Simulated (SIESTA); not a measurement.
The system is ZrB.

```
Zr B
1.0
     0.00000    2.32500    2.32500
     2.32500    0.00000    2.32500
     2.32500    2.32500    0.00000
Zr B
1 1
Cartesian
  0.0000 0.0000 0.0000
  2.3250 2.3250 2.3250
```

Base run:

- Program: SIESTA 5.4.2
- Functional: BLYP
- Potentials or basis: PseudoDojo 0.4 standard (PBE files)
- Basis: DZP (energy shift 0.003 Ry; two zetas on semicore shells)
- Grid cutoff: 800 Ry
- Energy shift: 0.003 Ry
- k mesh: 10 × 10 × 10
- Occupations: fermi-dirac, width 0.05 eV
- Spin: no spin polarisation

Its results: band gap on the k mesh none (metal or under the smearing width); pressure 43.9 GPa.

Problem. The run is repeated on the same cell with these changes: functional from BLYP to PBE. What comes out?

Solution. Band gap on the k mesh none (metal or under the smearing width); pressure 35.7 GPa.

PBE binds more tightly than BLYP, so the same cell stands under less pressure.

Caveats: the pressure on the cell as given is tens of GPa; the basis of atomic orbitals isn't converged, which shifts pressures, moduli and gaps; the potentials were made for another functional, which shifts forces and pressure (some runs).

Not every run made on this cell is shown here.

Wall times with 2 atoms in the input: BLYP band structure, 68 s on one thread of Arm Neoverse V2; PBE single point, 87 s on one thread of Arm Neoverse V1. Launch command of the longer: `siesta < ZrB.fdf > ZrB.out 2>&1`. This isn't a like-for-like benchmark. The hosts were shared with other jobs, which can slow a run.
